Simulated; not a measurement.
# Al3Ru2: a normal mode against strain, part 4 of 4

Aim: map the energy of Al3Ru2 (I4/mmm, No. 139; 5 atoms in the cell) over two coordinates, and find its wells, ridges and stiffness.

DFT PBEsol, scalar-relativistic, plane waves, PAW.

## Step 17: Outcome

The summary covers parts 1 to 4. Changes of volume or cell count from the first structure of part 1.

| quantity | value |
| --- | --- |
| relaxed cell (conventional) | a = 3.073 Å, b = 3.073 Å, c = 14.251 Å, α = 90.00°, β = 90.00°, γ = 90.00° |
| space group (0.01 Å) | I4/mmm (No. 139) |
| volume | 13.46 Å³/atom |
| lowest point | (0.00 Å, 0.00 %), 0.000 eV |
| highest computed point | (−0.15 Å, −4.00 %), 0.579 eV above the lowest |
| modes | 15 from 0 to 406 cm⁻¹ |
| pressure (GPa) | −12.9 at (0.00 Å, 4.00 %) to 20.9 at (−0.15 Å, −4.00 %); 0.0 at the lowest point |
| time for all points | 28 min on 4 threads, shared host |
| step 13, run with pseudopotentials.kind nc, spin_polarized true, spin_orbit true, folder left out (against step 12) | refused |

The cell shrank by 0.5 % in volume on relaxing. The cell is stable against its own zone-centre modes, which says nothing of other wave vectors. The lowest computed point is at (0.00 Å, 0.00 %), which is the relaxed high-symmetry cell itself. The grid shows no other well, apart from its symmetry copies. The highest computed point, (−0.15 Å, −4.00 %), lies 0.579 eV above the lowest. Round the minimum the two coordinates are nearly uncoupled.

Hardware for the timed runs behind this: 4 threads of Arm Neoverse N1. The machines were shared with other jobs. The program was a development build.
